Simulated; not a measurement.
# InAg (Pm-3m): notebook

The runs below take InAg through single point, relaxation of cell and atoms, with PBEsol.

Everything below comes from runs of the program. Logs are shortened: lines on timing, memory, paths and dates and some standing lists are left out, and cuts for length are marked.

**1. Starting point**

The structure is cubic, space group Pm-3m (No. 221). Conventional cell: a = 3.465 Å, b = 3.465 Å, c = 3.465 Å, α = 90.00°, β = 90.00°, γ = 90.00°. Around In (site symmetry m-3m) lie 8 Ag at 3.00 Å. Around Ag (site symmetry m-3m) lie 8 In at 3.00 Å.

The cell comes from a database or a generator and needn't be the stable form of this composition.

**2. Single point, PBEsol (strain_z_fixed_volume = 0)**

Input file input.yaml:

```yaml
crystal:
  lattice:
    - [3.46478866, 0.0, 0.0]
    - [0.0, 3.46478866, 0.0]
    - [0.0, 0.0, 3.46478866]
  atoms:
    - { symbol: In, position: [0.5, 0.5, 0.5] }
    - { symbol: Ag, position: [0.0, 0.0, 0.0] }
kpoints:
  mp_grid: { grid: [8, 8, 8] }
scf:
  occupations: { method: fermi_dirac, width: 0.05 }
hamiltonian:
  xc: pbesol
  pseudopotentials: { kind: all_electron, lapw: { basis_error: 0.001 } }
output:
  forces: true
  stress: true
  eigenvalues: true
```

Potentials or basis: all-electron LAPW, scalar-relativistic.

On the command line:

```
$ dft run input.yaml --threads 1 --pin off --max-ram 3072MiB --backend cpu --events-out ev --progress --plain --runs-dir out
```

The log of the run:

```text
Warning: RAYON_NUM_THREADS=1 ignored (pool sized by the plan → 1); use --threads N
LAPW: plane waves up to 7.589 Å⁻¹, error target 1.0e-3 eV per atom; small_component_spin mean_spin; Ag in spheres of 1.502 Å, 19 of its electrons in bands, Dirac shells []; In in spheres of 1.498 Å, 21 of its electrons in bands, Dirac shells [] (how accurate: hamiltonian.pseudopotentials.lapw.basis_error, Limitations)
Engine: dft, x86_64-unknown-linux-gnu
Pseudopotentials: kind: all_electron
Pseudopotential: In, LAPW, valence charge 21, lapw/all_electron/scalar/gaussian/In, Koelling and Harmon's equation, gaussian nucleus
Pseudopotential: Ag, LAPW, valence charge 19, lapw/all_electron/scalar/gaussian/Ag, Koelling and Harmon's equation, gaussian nucleus
Functional definition: PBEsol
  exchange = pbesol_x
  correlation = pbesol_c
Crystal: 2 atoms, lattice volume = 41.594 Å³
Basis set: ecut = 219.44545014993025 eV, 305 PW (Γ), exchange–correlation at level 2
Bands: 24, of which v1, the nominal top of the filled ones, is band 20 counted from 1 (19 counted from 0)
Symmetry: 48 space group operations
Space group: Pm-3m (ITA 221), of the structure as read, at distance tolerance 3.5e-5 Å
k-points: 35 of 512
Non-local potential: In, projectors of the file, none
Non-local potential: Ag, projectors of the file, none
Initial density: superposition of atomic densities (chi_scale 0.1, normalization cell, long waves kept (reshape's long-wave potential 0.00 eV rms))
Initial wavefunctions: plane waves of lowest kinetic energy (no species holds an atomic orbital)
Functional: x = pbesol(κ = 0.804, μ = 0.12345679012345678), c = pbesol(β = 0.046)
iter 1 solved again at ethr=3.51e-4 eV; its pass at ethr=1.00e-1 eV (dr2=1.40e-1 eV) is discarded
SCF iter   1: F=—  HF=-304561.903190 eV  |F-HF|=—  |Δ(HF+E_count)|=         —  Δρ=1.80e-2  dr2=1.41e-1  ethr=3.51e-4  ⟨swp⟩=3.0  Hψ=5567  notcnv=0
preconditioner: auto → Resta (q_TF=auto, 2.711 Å⁻¹)  ε∞=5.5  [insulator: Δε(μ)=0.314 eV  Ē_g=13.232 eV  σ=0.050 eV  W_gap=0.72  n_scr=18 (ndim 8)  ℏωp=28.2 eV  f_vac=0.000  D(μ)=0.62/eV (n_scr^D=0)  ε∞_Penn≈5.5]
SCF iter   2: F=—  HF=-304561.658710 eV  |F-HF|=—  |Δ(HF+E_count)|=   2.44e-1  Δρ=6.87e-3  dr2=3.77e-2  ethr=3.51e-4  ⟨swp⟩=3.0  Hψ=2785  notcnv=0
preconditioner: auto → Kerker (q_TF=auto, 2.711 Å⁻¹)  [metal: Δε(μ)=0.102 eV  Ē_g=13.843 eV  σ=0.050 eV  W_gap=0.46  n_scr=18 (ndim 8)  ℏωp=28.2 eV  f_vac=0.000  D(μ)=0.49/eV (n_scr^D=0)]
SCF iter   3: F=—  HF=-304561.487953 eV  |F-HF|=—  |Δ(HF+E_count)|=   1.71e-1  Δρ=5.06e-3  dr2=9.92e-3  ethr=9.43e-5  ⟨swp⟩=3.0  Hψ=2690  notcnv=0
SCF iter   4: F=—  HF=-304561.482844 eV  |F-HF|=—  |Δ(HF+E_count)|=   5.11e-3  Δρ=2.40e-3  dr2=2.83e-3  ethr=2.48e-5  ⟨swp⟩=2.0  Hψ=2415  notcnv=0
SCF iter   5: F=—  HF=-304561.482530 eV  |F-HF|=—  |Δ(HF+E_count)|=   3.14e-4  Δρ=1.18e-3  dr2=7.86e-4  ethr=7.08e-6  ⟨swp⟩=2.0  Hψ=2415  notcnv=0
SCF iter   6: F=—  HF=-304561.482671 eV  |F-HF|=—  |Δ(HF+E_count)|=   1.41e-4  Δρ=3.75e-4  dr2=8.50e-5  ethr=1.96e-6  ⟨swp⟩=2.0  Hψ=2415  notcnv=0
iter 7 solved again at ethr=1.38e-8 eV; its pass at ethr=2.13e-7 eV (dr2=5.53e-6 eV) is discarded
SCF iter   7: F=—  HF=-304561.482660 eV  |F-HF|=—  |Δ(HF+E_count)|=   1.11e-5  Δρ=1.25e-4  dr2=5.53e-6  ethr=1.38e-8  ⟨swp⟩=2.0  Hψ=4135  notcnv=0
SCF iter   8: F=—  HF=-304561.482659 eV  |F-HF|=—  |Δ(HF+E_count)|=   1.05e-6  Δρ=2.19e-5  dr2=1.84e-7  ethr=1.38e-8  ⟨swp⟩=2.0  Hψ=2415  notcnv=0
SCF iter   9: F=-304561.482659 eV  HF=-304561.482659 eV  |F-HF|=1.10e-8  |Δ(HF+E_count)|=   4.50e-8  Δρ=7.15e-6  dr2=4.86e-8  ethr=4.61e-10  ⟨swp⟩=2.0  Hψ=2415  notcnv=0
SCF 1 converged in 9 iterations: F = -304561.482659 eV  dr2 = 4.86e-8
SCF converged after 9 iterations
Free energy (F): -304561.482659 eV
Harris-Foulkes:  -304561.482659 eV  (|F-HF|=1.10e-8)
Internal energy: -304561.478338 eV  (E = F + TS)
E sigma→0 (E₀):  -304561.480499 eV
Entropy (-TS):   -0.004321 eV (-2.161 meV/atom)
Fermi energy:    16.445664 eV
--- Per-component energies (eV) ---
  E_band       = -748.625151
  E_kinetic    = 319059.998120
  E_xc         = -8276.812783
  E_electrostatic = -615344.663676  (all electrons and nuclei)
  E_smearing   = -0.004321  (= −TS)
  E_closure    = 0.000000  (closes the sum)
  E_atoms      = -304555.304959  (free atoms, spherical and without spin; not in F)
  Σ components = -304561.482659   (vs F -304561.482659, Δ=0.00e0)
  Basis errors (estimates in eV, not in F): energy 2.6e-4 per atom: plane waves 2.4e-4 (1.3e-4 summed), levels above the bands 4.3e-25, relativity 2.3e-8, radial functions 1.4e-5, core shells 1.6e-7; eigenvalues (radial functions only) 1.5e-6; not estimated: angular momenta, meshes, grids; target (lapw.basis_error) 1.0e-3; muffin-tin radii Ag 1.502 Å, In 1.498 Å
--- Forces (eV/Å), atoms counted from 1 ---
  atom   1  In    -0.00000000     0.00000000    -0.00000000
  atom   2  Ag    -0.00000000     0.00000000     0.00000000
  max |Σ_I F_I| component: 4.40e-30 eV/Å
--- Stress (GPa, compression-positive) ---
       -2.557843       0.000000       0.000000
        0.000000      -2.557843       0.000000
        0.000000       0.000000      -2.557843
  P = ⅓ Tr σ = -2.5578 GPa (-25.578 kbar)
--- Band table (eV; the first three rows and the last of 35) ---
  k-point 0: bands = ["-98.9545", "-75.9828", "-57.4743", "-57.4743", "-57.4743", "-39.4800", "-39.4800", "-39.4800", "1.6704", "1.6704", "1.9217", "1.9217", "1.9217", "6.9271", "11.0518", "11.0518", "11.8754", "11.8754", "11.8754", "19.5751", "19.5751", "19.5751", "22.5421", "24.7652"]
  k-point 1: bands = ["-98.9545", "-75.9827", "-57.4746", "-57.4743", "-57.4743", "-39.4813", "-39.4800", "-39.4800", "1.6750", "1.7037", "1.9112", "1.9112", "1.9245", "7.1416", "11.0553", "11.0981", "11.7961", "11.7961", "11.8710", "17.9247", "19.9213", "19.9213", "23.2234", "24.8094"]
  k-point 2: bands = ["-98.9545", "-75.9826", "-57.4754", "-57.4742", "-57.4742", "-39.4844", "-39.4797", "-39.4797", "1.6863", "1.7839", "1.8860", "1.8860", "1.9313", "7.7782", "11.0636", "11.1726", "11.6175", "11.6175", "11.8602", "15.5486", "20.8921", "20.8921", "23.6800", "24.9390"]
  k-point 34: bands = ["-98.9543", "-75.9818", "-57.4762", "-57.4762", "-57.4762", "-39.4874", "-39.4874", "-39.4874", "1.7445", "1.7445", "1.7445", "2.0616", "2.0616", "10.6042", "10.6042", "10.6042", "12.2290", "12.2290", "15.2230", "18.7346", "18.7346", "18.7346", "18.9868", "18.9868"]
```

Run time: 20 s. Hardware: 1 thread of Intel Xeon at 2.50GHz (Skylake/Cascade Lake), shared host; peak memory 0.33 GiB.

What came out:

| Quantity | Value |
| --- | --- |
| Free energy | -304561.4827 eV |
| Pressure | -2.6 GPa |
| Band gap on the k mesh | none (metal or under the smearing width) |

**3. Relaxation of cell and atoms, PBEsol**

Changes to input.yaml since step 2:

```diff
@@ -18,2 +18,5 @@
   stress: true
-  eigenvalues: true
+relax:
+  f_tol: 0.005
+  max_steps: 60
+  cell: {}
```

Potentials or basis: all-electron LAPW, scalar-relativistic.

On the command line:

```
$ dft run input.yaml --threads 1 --pin off --max-ram 3072MiB --backend cpu --events-out ev --progress --plain --runs-dir out
```

Wall time 63 s (1 thread of Intel Xeon at 2.50GHz (Skylake/Cascade Lake), shared host); peak memory 0.35 GiB.

The run converged. Its results:

```yaml
Free_energy: -304561.4958 eV
Relaxed_volume: 20.01 Å³/atom
Relaxed_cell: a = 3.420 Å, b = 3.420 Å, c = 3.420 Å, α = 90.00°, β = 90.00°, γ = 90.00°
Space_group_after_relaxing_to_0.05_Å: Pm-3m (No. 221)
Energy_gained_by_relaxing: 6.6 meV/atom
Ionic_steps: 5
Pressure_after_relaxing: 0.0 GPa
```

The path:
| step | energy change (eV) | largest force (eV/Å) | volume (Å³) |
| --- | --- | --- | --- |
| 1 | 0.0000 | 0.0000 | 41.59 |
| 2 | -0.0102 | 0.0000 | 39.30 |
| 3 | -0.0132 | 0.0000 | 40.09 |
| 4 | -0.0132 | 0.0000 | 40.02 |
| 5 | -0.0132 | 0.0000 | 40.02 |

Final structure:
```cif
data_structure
_symmetry_space_group_name_H-M 'P 1'
_symmetry_Int_Tables_number 1
_cell_length_a 3.4204
_cell_length_b 3.4204
_cell_length_c 3.4204
_cell_angle_alpha 90.000
_cell_angle_beta 90.000
_cell_angle_gamma 90.000
_cell_volume 40.02
loop_
_atom_site_label
_atom_site_type_symbol
_atom_site_fract_x
_atom_site_fract_y
_atom_site_fract_z
_atom_site_occupancy
In1 In 0.50000 0.50000 0.50000 1
Ag1 Ag 0.00000 0.00000 0.00000 1
```

**4. Relaxation of cell and atoms, PBEsol, target pressure 5 GPa, at which the enthalpy is minimised**

Changes to input.yaml since step 3:

```diff
@@ -21,2 +21,2 @@
   max_steps: 60
-  cell: {}
+  cell: { p_target: 5 }
```

On the command line:

```
$ dft run input.yaml --threads 1 --pin off --max-ram 3072MiB --backend cpu --events-out ev --progress --plain --runs-dir out
```

It took 65 s on 1 thread of Intel Xeon at 2.50GHz (Skylake/Cascade Lake), shared host; peak memory 0.35 GiB.

Results (log left out):

```
Free energy                                            : -304561.4632 eV
Relaxed volume                                         : 18.90 Å³/atom
Relaxed cell                                           : a = 3.356 Å, b = 3.356 Å, c = 3.356 Å, α = 90.00°, β = 90.00°, γ = 90.00°
Space group after relaxing (to 0.05 Å)                 : Pm-3m (No. 221)
Energy change on relaxing (the enthalpy is what falls) : +9.7 meV/atom
Ionic steps                                            : 5
Pressure after relaxing                                : 5.0 GPa
```

Step by step:
```tsv
step	energy change (eV)	largest force (eV/Å)	volume (Å³)
1	0.0000	0.0000	41.59
2	0.1166	0.0000	35.80
3	0.0093	0.0000	38.15
4	0.0194	0.0000	37.79
5	0.0194	0.0000	37.79
```

Final structure:
```xyz
2
Lattice="3.3558 0.0000 0.0000 0.0000 3.3558 0.0000 0.0000 0.0000 3.3558" Properties=species:S:1:pos:R:3 pbc="T T T"
In    1.6779    1.6779    1.6779
Ag    0.0000    0.0000    0.0000
```

**5. Overview**

```csv
task,cell,cutoff (eV),pressure (GPa)
single point,strain_z_fixed_volume = 0,219,-2.6
relaxation of cell and atoms,relaxed,-,0.0
relaxation of cell and atoms,relaxed to 5 GPa,-,5.0
```

Alike in all rows: level PBEsol; potentials or basis all-electron LAPW, scalar-relativistic; no spin polarisation; k mesh 8 × 8 × 8; smearing fermi-dirac 0.05 eV; basis error allowed 0.001 eV/atom.

Compare energies only between runs with the same functional and basis.
